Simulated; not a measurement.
# CdTe: rattled cells

This session takes CdTe and sets out to compute energies and forces of randomly disturbed cells.

Computed with an electronic-structure code (DFT r2SCAN, scalar-relativistic, plane waves, PAW, unless a step's input says otherwise).

### 1 The starting structure

It takes space group P6_3mc (No. 186, hexagonal). Conventional cell: a = 4.633 Å, b = 4.633 Å, c = 7.602 Å, α = 90.00°, β = 90.00°, γ = 120.00°. Cd (site symmetry 3m) has 4 Te at 2.84 to 2.85 Å as nearest neighbours. Te (site symmetry 3m) has 4 Cd at 2.84 to 2.85 Å as nearest neighbours.

Coordinates:

```
Cd Te
1.0
     4.63327    0.00000    0.00000
    -2.31663    4.01253    0.00000
     0.00000    0.00000    7.60243
Cd Te
2 2
Direct
  0.33333 0.66667 0.00036
  0.66667 0.33333 0.50036
  0.33333 0.66667 0.37464
  0.66667 0.33333 0.87464
```

The structure comes from the Materials Project (structure only).

### 2 Probe: one point at the start

input.yaml reads:

```yaml
crystal:
  lattice:
    - [4.6332671542, 0.0, 0.0]
    - [-2.3166335771, 4.012527058, 0.0]
    - [0.0, 0.0, 7.60243218]
  atoms:
    - { symbol: Cd, position: [0.33333333, 0.66666667, 0.00036456] }
    - { symbol: Cd, position: [0.66666667, 0.33333333, 0.50036456] }
    - { symbol: Te, position: [0.33333333, 0.66666667, 0.37463544] }
    - { symbol: Te, position: [0.66666667, 0.33333333, 0.87463544] }
basis:
  ecutwfc: 520.0
kpoints:
  mp_grid: { grid: [6, 6, 4] }
hamiltonian:
  xc: r2scan
scf:
  occupations: { method: gaussian, width: 0.1 }
output:
  forces: true
  stress: true
  eigenvalues: true
```

Started as:

```console
$ dft run input.yaml --threads 1 --pin off --max-ram 2560MiB --backend cpu --events-out ev --progress --plain --runs-dir out
```

Output, shortened:

```text
Warning: RAYON_NUM_THREADS=1 ignored (pool sized by the plan → 1); use --threads N
[...]
Pseudopotentials: kind: paw
Pseudopotential: Cd, paw, valence charge 20, recommended cutoff 500 eV (meta_gga), Cd.paw
Pseudopotential: Te, paw, valence charge 16, recommended cutoff 500 eV (meta_gga), Te.paw
Functional definition: r2SCAN
[...]
Crystal: 4 atoms, lattice volume = 141.338 Å³
Basis set: ecut = 520 eV, 3803 PW (Γ), exchange–correlation on 144×144×240 points (64 copies of the dense FFT grid, shifted against one another)
Bands: 44, of which v1, the nominal top of the filled ones, is band 36 counted from 1 (35 counted from 0)
Symmetry: 12 space group operations
Space group: P63mc (ITA 186), of the structure as read, at distance tolerance 5.2e-5 Å
k-points: 21 of 144 (time reversal used)
[...]
SCF iter   1: F=—  HF=-30528.254236 eV  |F-HF|=—  |Δ(HF+E_count)|=         —  Δρ=4.50e-3  dr2=1.69e-2  dr2_τ=2.12e-2  ethr=1.77e-3  ⟨swp⟩=7.8  Hψ=3784  notcnv=0
[...]
SCF iter   7: F=-30528.267926 eV  HF=-30528.267926 eV  |F-HF|=4.66e-9  |Δ(HF+E_count)|=   2.91e-7  Δρ=2.99e-6  dr2=1.74e-8  dr2_τ=2.62e-10  ethr=1.39e-10  ⟨swp⟩=9.9  Hψ=3896  notcnv=0
[...]
SCF converged after 7 iterations
Free energy (F): -30528.267926 eV
[...]
E sigma→0 (E₀):  -30528.267926 eV
Fermi energy:    7.310054 eV
[...]
--- Forces (eV/Å), atoms counted from 1 ---
  atom   1  Cd     0.00000000    -0.00000000     0.00013825
  atom   2  Cd     0.00000000     0.00000000     0.00013825
  atom   3  Te     0.00000000    -0.00000000    -0.00014477
  atom   4  Te    -0.00000000     0.00000000    -0.00014477
[...]
--- Stress (GPa, compression-positive) ---
       -0.040336       0.000000      -0.000000
       -0.000000      -0.040336       0.000000
       -0.000000       0.000000      -0.082926
  P = ⅓ Tr σ = -0.0545 GPa (-0.545 kbar)
--- Band table (eV; the first three rows and the last of 21) ---
[...]
```

Run time: 41 s. Hardware: 1 thread of AMD EPYC (Zen 3), shared host; peak memory 0.72 GiB.

No relaxation comes first: the listed cell is the starting point.

### 3 Zero of the scan

input.yaml reads:

```yaml
crystal:
  lattice:
    - [4.6332671542, 0.0, 0.0]
    - [-2.3166335771, 4.012527058, 0.0]
    - [0.0, 0.0, 7.60243218]
  atoms:
    - { symbol: Cd, position: [0.3333333333, 0.6666666667, 0.00036456] }
    - { symbol: Cd, position: [0.6666666667, 0.3333333333, 0.50036456] }
    - { symbol: Te, position: [0.3333333333, 0.6666666667, 0.37463544] }
    - { symbol: Te, position: [0.6666666667, 0.3333333333, 0.87463544] }
basis:
  ecutwfc: 520.0
kpoints:
  mp_grid: { grid: [6, 6, 4] }
hamiltonian:
  xc: r2scan
scf:
  occupations: { method: gaussian, width: 0.05 }
output:
  forces: true
  stress: true
  eigenvalues: true
  write_density: true
  write_potential: true
  elf: true
  volumetric_format: npy
```

Started as:

```console
$ dft run input.yaml --threads 1 --pin off --max-ram 2560MiB --backend cpu --events-out ev --progress --plain --runs-dir out
```

Output, shortened:

```text
Warning: RAYON_NUM_THREADS=1 ignored (pool sized by the plan → 1); use --threads N
[...]
[... 4 set-up lines as earlier in the session ...]
[...]
Crystal: 4 atoms, lattice volume = 141.338 Å³
Basis set: ecut = 520 eV, 3803 PW (Γ), exchange–correlation on 144×144×240 points (64 copies of the dense FFT grid, shifted against one another)
Bands: 44, of which v1, the nominal top of the filled ones, is band 36 counted from 1 (35 counted from 0)
[... 2 set-up lines as earlier in the session ...]
k-points: 21 of 144 (time reversal used)
[...]
SCF iter   1: F=—  HF=-30528.254290 eV  |F-HF|=—  |Δ(HF+E_count)|=         —  Δρ=4.49e-3  dr2=1.69e-2  dr2_τ=2.12e-2  ethr=1.77e-3  ⟨swp⟩=7.8  Hψ=3771  notcnv=0  defer=7
[...]
SCF iter   7: F=-30528.267926 eV  HF=-30528.267926 eV  |F-HF|=4.51e-9  |Δ(HF+E_count)|=   2.86e-7  Δρ=2.90e-6  dr2=1.53e-8  dr2_τ=2.76e-10  ethr=1.39e-10  ⟨swp⟩=14.7  Hψ=6552  notcnv=0
[...]
SCF converged after 7 iterations
Free energy (F): -30528.267926 eV
[...]
E sigma→0 (E₀):  -30528.267926 eV
Fermi energy:    7.307928 eV
[...]
--- Forces (eV/Å), atoms counted from 1 ---
  atom   1  Cd     0.00000000    -0.00000000     0.00013975
  atom   2  Cd    -0.00000000     0.00000000     0.00013975
  atom   3  Te     0.00000000    -0.00000000    -0.00014318
  atom   4  Te    -0.00000000     0.00000000    -0.00014318
[...]
--- Stress (GPa, compression-positive) ---
       -0.040331      -0.000000      -0.000000
        0.000000      -0.040331       0.000000
       -0.000000       0.000000      -0.082923
  P = ⅓ Tr σ = -0.0545 GPa (-0.545 kbar)
--- Band table (eV; the first three rows and the last of 21) ---
[...]
```

Run time: 58 s. Hardware: 1 thread of AMD EPYC (Zen 3), shared host; peak memory 0.72 GiB.

Density in a lattice plane of the grid's cell (edges 4.63 and 7.60 Å, at 0.333 of the third edge), which holds Cd and Te.

Ten even steps from '0' (0.01 e/Å³) to '9' (23.34 e/Å³):
```
00000000011000
00000000355100
00000000355100
00000000011000
00000000000000
00000000000000
00000000000000
00000000010000
00000000255100
00000000498300
00000000255100
00000000010000
00000000000000
00000000000000
00000000000000
00000000000000
00000000000000
00000000000000
00000000000000
00000000000000
```
Columns run along the first of these edges and rows up along the second, over one cell in 14 and 20 even steps from the bottom left corner. Atoms in the plane (fractional): Cd at (0.67, 0.50), Te at (0.67, 0.87).

ELF in the same plane.

Ten even steps from ' ' (0.01) to '@' (0.87):
```
==::....::**##**==::::==**##
**::....--####==..    ::++##
**::....==##**==..    ::++##
++::    --**##++==::::==**##
==..    ..++####******####**
..        ::==**********++==
          ....::::::::::::..
..        ....::--====--....
..::----::....--++####++--..
--++****==::::==##@@@@**--..
==######**--..--++####++::::
**########++::::--====--..--
**########++--....::::....==
++**####**++--............--
==++****++--..            ::
..::----::..                
  ........                  
..............::======--::..
..........::==**########**--
--........==####**++++**##**
```
Columns run along the first of these edges and rows up along the second, over one cell in 14 and 20 even steps from the bottom left corner. Atoms in the plane (fractional): Cd at (0.67, 0.50), Te at (0.67, 0.87).

Both are smooth fields of the valence electrons: close to the nuclei they are not physical.

The highest ELF values outside the cores: 0.70 beside Te, off the lines to its neighbours, 1.3 Å from Te; 0.70 on the Te–Cd line, 1.3 Å from Te.

Reference values: F = -30528.2679 eV; pressure -0.05 GPa; largest force 0.000 eV/Å; gap on the mesh 1.20 eV.

### 4 Changing settings: ecutrho_ratio 6, accuracy high

input.yaml, as its differences from that of step 3:

```diff
@@ -12,2 +12,3 @@
   ecutwfc: 520.0
+  ecutrho_ratio: 6
 kpoints:
@@ -20,7 +21,4 @@
   forces: true
+  eigenvalues: true
   stress: true
-  eigenvalues: true
-  write_density: true
-  write_potential: true
-  elf: true
-  volumetric_format: npy
+accuracy: high
```

Started as:

```console
$ dft run input.yaml --threads 1 --pin off --max-ram 2560MiB --backend cpu --events-out ev --progress --plain --runs-dir out
```

Output, shortened:

```text
Warning: RAYON_NUM_THREADS=1 ignored (pool sized by the plan → 1); use --threads N
[...]
[... 4 set-up lines as earlier in the session ...]
[...]
Crystal: 4 atoms, lattice volume = 141.338 Å³
Basis set: ecut = 520 eV, 3803 PW (Γ), exchange–correlation on 250×250×400 points (125 copies of the dense FFT grid, shifted against one another)
Bands: 44, of which v1, the nominal top of the filled ones, is band 36 counted from 1 (35 counted from 0)
[... 2 set-up lines as earlier in the session ...]
k-points: 21 of 144 (time reversal used)
[...]
SCF iter   1: F=—  HF=-30528.254304 eV  |F-HF|=—  |Δ(HF+E_count)|=         —  Δρ=4.49e-3  dr2=1.69e-2  dr2_τ=2.12e-2  ethr=1.77e-3  ⟨swp⟩=7.8  Hψ=3771  notcnv=0  defer=7
[...]
SCF iter  10: F=-30528.267925 eV  HF=-30528.267925 eV  |F-HF|=3.64e-12  |Δ(HF+E_count)|=  1.09e-11  Δρ=6.90e-8  dr2=6.84e-12  dr2_τ=3.29e-13  ethr=1.00e-12  ⟨swp⟩=4.9  Hψ=2914  notcnv=0
[...]
SCF converged after 10 iterations
Free energy (F): -30528.267925 eV
[...]
E sigma→0 (E₀):  -30528.267925 eV
Fermi energy:    7.307901 eV
[...]
--- Forces (eV/Å), atoms counted from 1 ---
  atom   1  Cd     0.00000000    -0.00000000     0.00013505
  atom   2  Cd    -0.00000000     0.00000000     0.00013505
  atom   3  Te     0.00000000    -0.00000000    -0.00013375
  atom   4  Te    -0.00000000     0.00000000    -0.00013375
[...]
--- Stress (GPa, compression-positive) ---
       -0.040330       0.000000      -0.000000
        0.000000      -0.040330       0.000000
       -0.000000       0.000000      -0.082945
  P = ⅓ Tr σ = -0.0545 GPa (-0.545 kbar)
--- Band table (eV; the first three rows and the last of 21) ---
[...]
```

It took 83 s on 1 thread of AMD EPYC (Zen 3), shared host; peak memory 2 GiB.

```tsv
run	ending	energy change	pressure (GPa)	gap (eV)	force (eV/Å)	cycles	time
step 3	converged	0	-0.1	1.20	0.00	7	58 s
variant	converged	0.0 meV/atom	-0.1	1.20	0.00	10	83 s
```

Changing the numerical grids and accuracy level hardly moves the energy: 0.0 meV/atom.

### 5 Next: rattled cells


(Continued in part 2 of 2.)
